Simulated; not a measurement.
# TiSiMo4: one candidate of a structure search, part 3 of 3

Aim: relax a trial structure of TiSiMo4 and see where it ends.

DFT PBE, scalar-relativistic, plane waves, PAW. The steps go on from the part before.

### 5 Full relaxation

The end of the coarse run is made exact in the group found at a tolerance of 0.06 Å and reduced to its primitive cell.

input.yaml

```yaml
crystal:
  lattice:
    - [0.0, 3.665816501, 3.665816501]
    - [3.665816501, 0.0, 3.665816501]
    - [3.665816501, 3.665816501, 0.0]
  atoms:
    - { symbol: Ti, position: [0.0, 0.0, 0.0] }
    - { symbol: Si, position: [0.75, 0.75, 0.75] }
    - { symbol: Mo, position: [0.8739064775, 0.3753645075, 0.3753645075] }
    - { symbol: Mo, position: [0.3753645075, 0.3753645075, 0.8739064775] }
    - { symbol: Mo, position: [0.3753645075, 0.8739064775, 0.3753645075] }
    - { symbol: Mo, position: [0.3753645075, 0.3753645075, 0.3753645075] }
basis:
  ecutwfc: 420
kpoints:
  mp_grid: { grid: [10, 10, 10] }
hamiltonian:
  xc: pbe
scf:
  occupations: { method: gaussian, width: 0.1 }
output:
  forces: true
  stress: true
  eigenvalues: true
relax:
  adjacent_minimum: "off"
  f_tol: 0.01
  max_steps: 80
  cell: { stress_tol: 0.05 }
```

On the command line:

```bash
$ dft run input.yaml --threads 1 --pin off --max-ram 2560MiB --backend cpu --events-out ev --progress --plain --runs-dir out
```

The log of the run:

```text
Warning: RAYON_NUM_THREADS=1 ignored (pool sized by the plan → 1); use --threads N
Engine: dft, aarch64-unknown-linux-gnu
Pseudopotentials: kind: paw
Pseudopotential: Ti, paw, valence charge 12, recommended cutoff 420 eV (normal), Ti.paw
Pseudopotential: Si, paw, valence charge 4, recommended cutoff 420 eV (normal), Si.paw
Pseudopotential: Mo, paw, valence charge 14, recommended cutoff 420 eV (normal), Mo.paw
Functional definition: PBE
  parameter kappa = 0.804
  parameter beta = 0.06672455060314922
  exchange = pbe_x(kappa = kappa, mu = beta*pi^2/3)
  correlation = pbe_c(beta = beta)
Crystal: 6 atoms, lattice volume = 98.524 Å³
Basis set: ecut = 420 eV, 1917 PW (Γ), exchange–correlation on 72×72×72 points (8 copies of the dense FFT grid, shifted against one another)
Bands: 44, of which v1, the nominal top of the filled ones, is band 36 counted from 1 (35 counted from 0)
Symmetry: 24 space group operations
Space group: F-43m (ITA 216), of the structure as read, at distance tolerance 4.6e-5 Å
k-points: 47 of 1000 (time reversal used)
Non-local potential: Ti, projectors of the file, l = 0: 3, l = 1: 2, l = 2: 3, l = 3: 1
Non-local potential: Si, projectors of the file, l = 0: 2, l = 1: 2, l = 2: 2
Non-local potential: Mo, projectors of the file, l = 0: 3, l = 1: 2, l = 2: 2, l = 3: 1
PAW form: soft (Blöchl's): semilocal exchange-correlation on the pseudo side does not see the compensation charge
PAW one-centre angular grid: Ti, 590 points (default); XC on 64 Gauss nodes
PAW one-centre angular grid: Si, 110 points (default); XC on 64 Gauss nodes
PAW one-centre angular grid: Mo, 590 points (default); XC on 64 Gauss nodes
Initial density: superposition of atomic densities (neutral atoms: chi_scale 0, normalization atom), corrected by the library's trained network
Initial wavefunctions: pseudopotential atomic-orbital guess
Functional: x = pbe(κ = 0.804, μ = 0.2195149727645171), c = pbe(β = 0.06672455060314922)
SCF iter   1: F=—  HF=-22958.332582 eV  |F-HF|=—  |Δ(HF+E_count)|=         —  Δρ=9.91e-3  dr2=2.04e-1  ethr=1.77e-3  ⟨swp⟩=5.2  Hψ=7110  notcnv=0
preconditioner: auto → Kerker (q_TF=auto, 2.589 Å⁻¹)  [metal: Δε(μ)=0.007 eV  Ē_g=4.396 eV  σ=0.100 eV  W_gap=0.04  n_scr=26 (ndim 8)  ℏωp=21.2 eV  f_vac=0.000  D(μ)=4.13/eV (n_scr^D=26)]
SCF iter   2: F=—  HF=-22958.302141 eV  |F-HF|=—  |Δ(HF+E_count)|=   3.04e-2  Δρ=5.20e-3  dr2=5.99e-2  ethr=2.84e-4  ⟨swp⟩=1.0  Hψ=2444  notcnv=0
SCF iter   3: F=—  HF=-22958.288632 eV  |F-HF|=—  |Δ(HF+E_count)|=   1.35e-2  Δρ=8.26e-4  dr2=5.96e-4  ethr=8.33e-5  ⟨swp⟩=2.0  Hψ=2688  notcnv=0
SCF iter   4: F=—  HF=-22958.288598 eV  |F-HF|=—  |Δ(HF+E_count)|=   3.36e-5  Δρ=1.73e-4  dr2=3.74e-5  ethr=8.28e-7  ⟨swp⟩=2.0  Hψ=3453  notcnv=0
SCF iter   5: F=—  HF=-22958.288595 eV  |F-HF|=—  |Δ(HF+E_count)|=   3.58e-6  Δρ=3.97e-5  dr2=1.53e-6  ethr=5.20e-8  ⟨swp⟩=2.7  Hψ=3201  notcnv=0  defer=9
SCF iter   6: F=-22958.288595 eV  HF=-22958.288595 eV  |F-HF|=3.39e-8  |Δ(HF+E_count)|=   1.77e-7  Δρ=9.75e-6  dr2=9.19e-8  ethr=1.39e-10  ⟨swp⟩=9.6  Hψ=8241  notcnv=0
SCF 1 converged in 6 iterations: F = -22958.288595 eV  dr2 = 9.19e-8
relax step   1: F+E_penalty+E_count = -22958.28859464 eV  Δ(F+E_penalty+E_count) = +0.000e0 eV  max|allowed force component| = 2.341e-2 eV/Å  Δτ_max = 0.0000 Å  P = -0.356 GPa  Ω = 98.524 Å³  (6 SCF iters, dr2 threshold 1.00e-7 eV, accepted)
Crystal: 6 atoms, lattice volume = 98.140 Å³
Initial density: handed on by an earlier stage of this run
Initial wavefunctions: those handed on with the density
iter 1 solved again at ethr=8.83e-7 eV; its pass at ethr=3.10e-3 eV (dr2=6.36e-4 eV) is discarded
SCF iter   1: F=—  HF=-22958.288763 eV  |F-HF|=—  |Δ(HF+E_count)|=         —  Δρ=5.42e-4  dr2=5.92e-4  ethr=8.83e-7  ⟨swp⟩=2.2  Hψ=9250  notcnv=0
preconditioner: auto → Kerker (q_TF=auto, 2.591 Å⁻¹)  [metal: Δε(μ)=0.015 eV  Ē_g=4.410 eV  σ=0.100 eV  W_gap=0.08  n_scr=26 (ndim 8)  ℏωp=21.2 eV  f_vac=0.000  D(μ)=4.35/eV (n_scr^D=26)]
SCF iter   2: F=—  HF=-22958.288731 eV  |F-HF|=—  |Δ(HF+E_count)|=   3.22e-5  Δρ=2.53e-4  dr2=1.28e-4  ethr=8.22e-7  ⟨swp⟩=1.1  Hψ=2073  notcnv=0
SCF iter   3: F=—  HF=-22958.288724 eV  |F-HF|=—  |Δ(HF+E_count)|=   6.92e-6  Δρ=3.25e-5  dr2=1.59e-6  ethr=1.77e-7  ⟨swp⟩=1.9  Hψ=2188  notcnv=0
iter 4 did not close the SCF: its close was put off for the readings that it lacked (scf_convergence_deferred on its scf_iter line)
SCF iter   4: F=-22958.288723 eV  HF=-22958.288723 eV  |F-HF|=1.50e-8  |Δ(HF+E_count)|=   1.48e-7  Δρ=6.92e-6  dr2=3.68e-8  ethr=2.21e-9  ⟨swp⟩=2.0  Hψ=2775  notcnv=0
iter 5 did not close the SCF: its close was put off for the readings that it lacked (scf_convergence_deferred on its scf_iter line)
SCF iter   5: F=-22958.288723 eV  HF=-22958.288723 eV  |F-HF|=2.22e-9  |Δ(HF+E_count)|=   4.38e-9  Δρ=1.50e-6  dr2=3.35e-9  ethr=5.11e-11  ⟨swp⟩=2.0  Hψ=3581  notcnv=0
SCF iter   6: F=-22958.288723 eV  HF=-22958.288723 eV  |F-HF|=3.27e-11  |Δ(HF+E_count)|=  1.42e-10  Δρ=3.22e-7  dr2=1.13e-10  ethr=4.65e-12  ⟨swp⟩=1.1  Hψ=4622  notcnv=0
SCF 2 converged in 6 iterations: F = -22958.288723 eV  dr2 = 1.13e-10
relax step   2: F+E_penalty+E_count = -22958.28872347 eV  Δ(F+E_penalty+E_count) = -1.288e-4 eV  max|allowed force component| = 8.213e-3 eV/Å  Δτ_max = 0.0012 Å  P = +0.382 GPa  Ω = 98.140 Å³  energy of the carried Pulay correction = +9.169e-5 eV  (6 SCF iters, dr2 threshold 3.16e-7 eV, accepted)
Crystal: 6 atoms, lattice volume = 98.335 Å³
iter 1 solved again at ethr=2.36e-7 eV; its pass at ethr=3.10e-3 eV (dr2=1.70e-4 eV) is discarded
SCF iter   1: F=—  HF=-22958.288930 eV  |F-HF|=—  |Δ(HF+E_count)|=         —  Δρ=2.67e-4  dr2=1.57e-4  ethr=2.36e-7  ⟨swp⟩=2.3  Hψ=9163  notcnv=0
preconditioner: auto → Kerker (q_TF=auto, 2.590 Å⁻¹)  [metal: Δε(μ)=0.011 eV  Ē_g=4.402 eV  σ=0.100 eV  W_gap=0.06  n_scr=26 (ndim 8)  ℏωp=21.2 eV  f_vac=0.000  D(μ)=4.35/eV (n_scr^D=26)]
SCF iter   2: F=—  HF=-22958.288924 eV  |F-HF|=—  |Δ(HF+E_count)|=   6.64e-6  Δρ=1.21e-4  dr2=3.28e-5  ethr=2.18e-7  ⟨swp⟩=1.1  Hψ=2073  notcnv=0
SCF iter   3: F=—  HF=-22958.288921 eV  |F-HF|=—  |Δ(HF+E_count)|=   2.58e-6  Δρ=1.62e-5  dr2=4.12e-7  ethr=4.56e-8  ⟨swp⟩=1.9  Hψ=2187  notcnv=0
iter 4 did not close the SCF: its close was put off for the readings that it lacked (scf_convergence_deferred on its scf_iter line)
SCF iter   4: F=-22958.288921 eV  HF=-22958.288921 eV  |F-HF|=4.55e-9  |Δ(HF+E_count)|=   4.62e-8  Δρ=3.54e-6  dr2=1.00e-8  ethr=5.72e-10  ⟨swp⟩=2.0  Hψ=2760  notcnv=0
iter 5 did not close the SCF: its close was put off for the readings that it lacked (scf_convergence_deferred on its scf_iter line)
SCF iter   5: F=-22958.288921 eV  HF=-22958.288921 eV  |F-HF|=4.47e-10  |Δ(HF+E_count)|=   1.39e-9  Δρ=7.03e-7  dr2=7.28e-10  ethr=1.39e-11  ⟨swp⟩=2.0  Hψ=3582  notcnv=0
SCF iter   6: F=-22958.288921 eV  HF=-22958.288921 eV  |F-HF|=1.82e-11  |Δ(HF+E_count)|=  3.64e-12  Δρ=1.62e-7  dr2=2.97e-11  ethr=1.01e-12  ⟨swp⟩=1.0  Hψ=4542  notcnv=0
SCF 3 converged in 6 iterations: F = -22958.288921 eV  dr2 = 2.97e-11
relax step   3: F+E_penalty+E_count = -22958.28892122 eV  Δ(F+E_penalty+E_count) = -1.977e-4 eV  max|allowed force component| = 2.548e-3 eV/Å  Δτ_max = 0.0004 Å  P = +0.007 GPa  Ω = 98.335 Å³  energy of the carried Pulay correction = +4.507e-5 eV  (6 SCF iters, dr2 threshold 3.66e-7 eV, accepted)
Initial wavefunctions: pseudopotential atomic-orbital guess (no wavefunctions were taken with the density)
iter 1 solved again at ethr=1.79e-7 eV; its pass at ethr=3.10e-3 eV (dr2=1.29e-4 eV) is discarded
SCF iter   1: F=—  HF=-22958.288887 eV  |F-HF|=—  |Δ(HF+E_count)|=         —  Δρ=3.48e-6  dr2=2.10e-9  ethr=1.79e-7  ⟨swp⟩=3.5  Hψ=12166  notcnv=0
eigensolver tolerance schedule: the retry pair's looser diagonalisation over-reported the residual by 61183.24 of it (diagonalisation noise at an unbounded share of the residual, at the tolerance the schedule requests for it); recorded, not acted on — ethr = c·dr2/N_el stays at c = 1.0e-1
preconditioner: auto → Kerker (q_TF=auto, 2.590 Å⁻¹)  [metal: Δε(μ)=0.001 eV  Ē_g=4.402 eV  σ=0.100 eV  W_gap=0.01  n_scr=26 (ndim 8)  ℏωp=21.2 eV  f_vac=0.000  D(μ)=4.36/eV (n_scr^D=26)]
SCF iter   2: F=—  HF=-22958.288884 eV  |F-HF|=—  |Δ(HF+E_count)|=   3.52e-6  Δρ=1.56e-6  dr2=4.20e-10  ethr=2.92e-12  ⟨swp⟩=3.2  Hψ=5142  notcnv=0
iter 3 did not close the SCF: its close was put off for the readings that it lacked (scf_convergence_deferred on its scf_iter line)
SCF iter   3: F=-22958.288884 eV  HF=-22958.288884 eV  |F-HF|=2.55e-11  |Δ(HF+E_count)|=  1.53e-10  Δρ=5.67e-7  dr2=4.76e-11  ethr=1.00e-12  ⟨swp⟩=1.0  Hψ=2068  notcnv=0
iter 4 did not close the SCF: its close was put off for the readings that it lacked (scf_convergence_deferred on its scf_iter line)
SCF iter   4: F=-22958.288884 eV  HF=-22958.288884 eV  |F-HF|=0.00e0  |Δ(HF+E_count)|=  3.27e-11  Δρ=4.06e-8  dr2=5.59e-13  ethr=1.00e-12  ⟨swp⟩=1.0  Hψ=2068  notcnv=0
iter 5 did not close the SCF: its close was put off for the readings that it lacked (scf_convergence_deferred on its scf_iter line)
SCF iter   5: F=-22958.288884 eV  HF=-22958.288884 eV  |F-HF|=3.64e-12  |Δ(HF+E_count)|=  3.64e-12  Δρ=1.12e-8  dr2=8.53e-14  ethr=1.00e-12  ⟨swp⟩=1.0  Hψ=2068  notcnv=0
iter 6 did not close the SCF: its close was put off for the readings that it lacked (scf_convergence_deferred on its scf_iter line)
SCF iter   6: F=-22958.288884 eV  HF=-22958.288884 eV  |F-HF|=3.64e-12  |Δ(HF+E_count)|=  7.28e-12  Δρ=3.32e-9  dr2=1.34e-14  ethr=1.00e-12  ⟨swp⟩=1.0  Hψ=2068  notcnv=0
SCF iter   7: F=-22958.288884 eV  HF=-22958.288884 eV  |F-HF|=3.64e-12  |Δ(HF+E_count)|=  3.64e-12  Δρ=1.23e-9  dr2=1.35e-15  ethr=1.00e-12  ⟨swp⟩=1.0  Hψ=4324  notcnv=0
SCF 4 converged in 7 iterations: F = -22958.288884 eV  dr2 = 1.35e-15
relax step   4: F+E_penalty+E_count = -22958.28888356 eV  Δ(F+E_penalty+E_count) = +3.765e-5 eV  max|allowed force component| = 2.548e-3 eV/Å  Δτ_max = 0.0000 Å  P = +0.007 GPa  Ω = 98.335 Å³  stress off target by 7.49e-3 GPa  SCF on the basis re-selected at this cell (its energy is not comparable with the rows above)  (7 SCF iters)
basis re-selected at this cell: Δ(F+E_penalty+E_count) = +3.765e-5 eV, ΔP = +0.000 GPa vs the last step (what re-selecting the basis moved, of the pressure what is left beyond the Pulay correction that the steps carried, after the strain that the cell walked since its last selection, with what the two solves' SCF thresholds leave and, on support functions, any second-order correction that the steps lacked; it is no measure of the basis error at this ecutwfc). This SCF's stress stands 7.49e-3 GPa from its target on what of the cell is left free (relax.cell.stress_tol is 5.00e-2 GPa) and its largest allowed force component is 2.55e-3 eV/Å (relax.f_tol is 1.00e-2 eV/Å): within both
SCF converged after 7 iterations
Free energy (F): -22958.288884 eV
Harris-Foulkes:  -22958.288884 eV  (|F-HF|=3.64e-12)
Internal energy: -22958.267102 eV  (E = F + TS)
E sigma→0 (E₀):  -22958.277993 eV
Entropy (-TS):   -0.021781 eV (-3.630 meV/atom)
Fermi energy:    17.097228 eV
--- Per-component energies (eV) ---
  E_band       = -496.573162
  E_kinetic    = 2083.249800
  E_local      = -5151.602682  (includes V_loc(G=0)·N_el)
  E_nonlocal   = 607.500928
  E_hartree    = 1900.728079
  E_xc         = -887.132777
  E_vxc        = -1085.652798  (∫ρ·V_xc dr)
  E_paw        = -14366.956824  (= ΣΔE_a)
  E_vpaw       = -751.524869  (= ΣTr[D̂ρ^β])
  E_aug_tail   = 0.000301  (compensation charges beyond the density's cutoff)
  E_ewald      = -7144.053928
  E_smearing   = -0.021781  (= −TS)
  E_closure    = 0.000000  (closes the sum)
  Σ components = -22958.288884   (vs F -22958.288884, Δ=0.00e0)
--- Forces (eV/Å), atoms counted from 1 ---
  atom   1  Ti     0.00000000    -0.00000000    -0.00000000
  atom   2  Si    -0.00000000     0.00000000     0.00000000
  atom   3  Mo     0.00254784    -0.00254784    -0.00254784
  atom   4  Mo    -0.00254784    -0.00254784     0.00254784
  atom   5  Mo    -0.00254784     0.00254784    -0.00254784
  atom   6  Mo     0.00254784     0.00254784     0.00254784
  max |Σ_I F_I| component: 1.09e-16 eV/Å
--- Stress (GPa, compression-positive) ---
        0.007494       0.000000       0.000000
        0.000000       0.007494       0.000000
        0.000000       0.000000       0.007494
  P = ⅓ Tr σ = 0.0075 GPa (0.075 kbar)
--- Band table (eV; the first three rows and the last of 47) ---
  k-point 0: bands = ["-43.8817", "-43.4744", "-43.4744", "-43.4744", "-39.7562", "-19.3547", "-18.3420", "-18.3420", "-18.3420", "-18.0139", "-18.0139", "-17.1926", "-17.1926", "-17.1926", "-16.9215", "-16.9215", "-16.9215", "-15.9894", "-15.9894", "-15.9894", "7.9510", "10.7594", "12.4495", "12.4495", "12.4495", "13.1105", "13.1105", "13.1105", "14.2073", "14.2073", "16.2587", "16.8708", "16.8708", "16.8708", "17.3109", "17.3109", "18.6926", "18.6926", "18.6926", "18.9916", "18.9916", "18.9916", "19.4154", "19.4154"]
  k-point 1: bands = ["-43.8746", "-43.4821", "-43.4744", "-43.4744", "-39.7562", "-19.3205", "-18.3324", "-18.3259", "-18.3259", "-18.0068", "-18.0068", "-17.2126", "-17.2126", "-17.1925", "-16.9742", "-16.9286", "-16.9286", "-15.9907", "-15.9891", "-15.9891", "8.0213", "10.8643", "12.3592", "12.5186", "12.5186", "13.1130", "13.1870", "13.1870", "14.2586", "14.2586", "16.3042", "16.7277", "16.7277", "16.8936", "17.2503", "17.2503", "18.5905", "18.5992", "18.5992", "18.9576", "18.9576", "18.9704", "19.6024", "19.6024"]
  k-point 2: bands = ["-43.8543", "-43.5038", "-43.4745", "-43.4745", "-39.7563", "-19.2270", "-18.2992", "-18.2845", "-18.2845", "-17.9803", "-17.9803", "-17.2754", "-17.2754", "-17.1924", "-17.1244", "-16.9437", "-16.9437", "-15.9936", "-15.9883", "-15.9883", "8.2147", "11.1397", "12.1609", "12.7165", "12.7165", "13.1531", "13.3872", "13.3872", "14.4232", "14.4232", "16.0501", "16.3772", "16.3772", "17.0631", "17.0631", "17.1645", "18.4700", "18.4700", "18.4876", "18.9160", "18.9333", "18.9333", "19.4328", "19.7576"]
  k-point 46: bands = ["-43.6902", "-43.6731", "-43.4750", "-43.4750", "-39.7567", "-18.5142", "-18.4742", "-18.0418", "-18.0241", "-17.7624", "-17.7331", "-17.7302", "-17.7057", "-17.3943", "-17.3943", "-17.1059", "-17.1055", "-15.9954", "-15.9885", "-15.9872", "9.0120", "12.6139", "13.0797", "13.1396", "13.6656", "13.8700", "13.8896", "14.3445", "14.4503", "14.6896", "15.1115", "15.2340", "15.6712", "15.9668", "16.0800", "16.6545", "17.0200", "17.0979", "17.5112", "17.6737", "18.9146", "19.3051", "19.5018", "19.6267"]
--- Relaxed structure (3 steps of the walk, 3 accepted, 1 SCFs on fresh bases) ---
  F+E_penalty+E_count = -22958.28888356 eV   max|allowed force component| = 2.548e-3 eV/Å   (the final SCF, on the basis selected at the relaxed cell)
  cell:  # Å, volume = 98.3353 Å³
    - [7.643058049343389e-35, 3.6634745818112338, 3.6634745818112338]
    - [3.6634745818112338, -1.2738430082238947e-34, 3.6634745818112338]
    - [3.6634745818112338, 3.6634745818112338, -5.47752493536276e-33]
  atoms:
    - { symbol: Ti, position: [2.3414339469806994e-20, -7.394001937833488e-21, -7.394001937833535e-21] }
    - { symbol: Si, position: [0.7499999999999999, 0.7499999999999999, 0.7499999999999999] }
    - { symbol: Mo, position: [0.8737070516587426, 0.3754309827804189, 0.375430982780419] }
    - { symbol: Mo, position: [0.3754309827804189, 0.3754309827804189, 0.8737070516587426] }
    - { symbol: Mo, position: [0.3754309827804189, 0.8737070516587426, 0.375430982780419] }
    - { symbol: Mo, position: [0.3754309827804189, 0.3754309827804189, 0.3754309827804189] }
```

Run time: 71 s. Hardware: 1 thread of Arm Neoverse V2, shared host; peak memory 0.45 GiB.

The steps of the relaxation:

| step | E - E(step 1) (eV/cell) | largest force component (eV/Å) | pressure (GPa) | volume (Å³) |
| --- | --- | --- | --- | --- |
| 1 | 0.0000 | 0.0234 | -0.36 | 98.52 |
| 2 | -0.0001 | 0.0082 | 0.38 | 98.14 |
| 3 | -0.0003 | 0.0025 | 0.01 | 98.34 |
| 4 | -0.0003 | 0.0025 | 0.01 | 98.34 |

Step 1 is the start. Step 4 repeats the geometry before it on a plane-wave basis chosen anew for that cell, so its energy need not be comparable with the rows above.

Lengths and angles in the start's conventional setting:

|  | before | after | change |
| --- | --- | --- | --- |
| a (Å) | 7.332 | 7.327 | -0.1 % |
| b (Å) | 7.332 | 7.327 | -0.1 % |
| c (Å) | 7.332 | 7.327 | -0.1 % |
| volume (Å³/atom) | 16.42 | 16.39 | -0.2 % |
| shortest distance (Å) | 2.585 | 2.582 | -0.1 % |
| space group (0.01 Å) | F-43m | F-43m | same |

The run keeps the 24 symmetry operations of the start, so it could not have lowered the symmetry.

### 6 Changing settings: ecutwfc 700 eV, chi_scale 0.0

input.yaml: that of step 5 with these lines changed.

```diff
@@ -13,3 +13,3 @@
 basis:
-  ecutwfc: 420
+  ecutwfc: "700 eV"
 kpoints:
@@ -20,6 +20,7 @@
   occupations: { method: gaussian, width: 0.1 }
+  initial_density: { chi_scale: 0.0 }
 output:
   forces: true
+  eigenvalues: true
   stress: true
-  eigenvalues: true
 relax:
```

On the command line:

```bash
$ dft run input.yaml --threads 1 --pin off --max-ram 2560MiB --backend cpu --events-out ev --progress --plain --runs-dir out
```

The log of the run (excerpt; [...] marks lines left out):

```text
Warning: RAYON_NUM_THREADS=1 ignored (pool sized by the plan → 1); use --threads N
[...]
Pseudopotentials: kind: paw
Pseudopotential: Ti, paw, valence charge 12, recommended cutoff 420 eV (normal), Ti.paw
Pseudopotential: Si, paw, valence charge 4, recommended cutoff 420 eV (normal), Si.paw
Pseudopotential: Mo, paw, valence charge 14, recommended cutoff 420 eV (normal), Mo.paw
Functional definition: PBE
[...]
Crystal: 6 atoms, lattice volume = 98.524 Å³
[...]
  atoms:
    - { symbol: Ti, position: [-5.5455014533759424e-21, 4.3131677970703876e-21, 1.848500484458871e-21] }
    - { symbol: Si, position: [0.7499999999999999, 0.7499999999999999, 0.7499999999999999] }
    - { symbol: Mo, position: [0.873708250108048, 0.3754305832973173, 0.3754305832973174] }
    - { symbol: Mo, position: [0.3754305832973173, 0.3754305832973173, 0.873708250108048] }
    - { symbol: Mo, position: [0.3754305832973173, 0.873708250108048, 0.3754305832973174] }
    - { symbol: Mo, position: [0.3754305832973173, 0.3754305832973173, 0.3754305832973173] }
```

Run time: 2.3 min. Hardware: 1 thread of Arm Neoverse V2, shared host; peak memory 0.61 GiB.

| run | ending | energy change | pressure (GPa) | gap (eV) | force (eV/Å) | cycles | time |
| --- | --- | --- | --- | --- | --- | --- | --- |
| step 5 | converged | 0 | 0.0 | 0.00 | 0.00 | - | 71 s |
| variant | converged | -1.1 meV/atom | 0.0 | 0.00 | 0.00 | - | 2.3 min |

Changing the cutoff and start moves the energy by -1.1 meV/atom. More plane waves (700 against 420 eV) lower the energy, so the reference carries about that much basis error. Cost: 2.3 min against 71 s.

### 7 Outcome

The summary covers parts 1 to 3. Changes of volume or cell count from the first structure of part 1.

```
                              quantity                                                                      value
symmetry at the end (tolerance 0.05 Å)                                                space group F-43m (No. 216)
                     conventional cell  a = 7.327 Å, b = 7.327 Å, c = 7.327 Å, α = 90.00°, β = 90.00°, γ = 90.00°
                                volume                                                              16.39 Å³/atom
              energy over the elements                                                              +0.22 eV/atom
                       gap on the mesh                                                               none (metal)
```

In words: The space group F-43m (No. 216) is kept, and the volume per atom shrinks by 9.6 % from the first guess. With a positive formation energy it can't be a ground state. No finished test with a distortion of lower symmetry is shown, so the end may be a saddle point. Other magnetic orders were not searched.
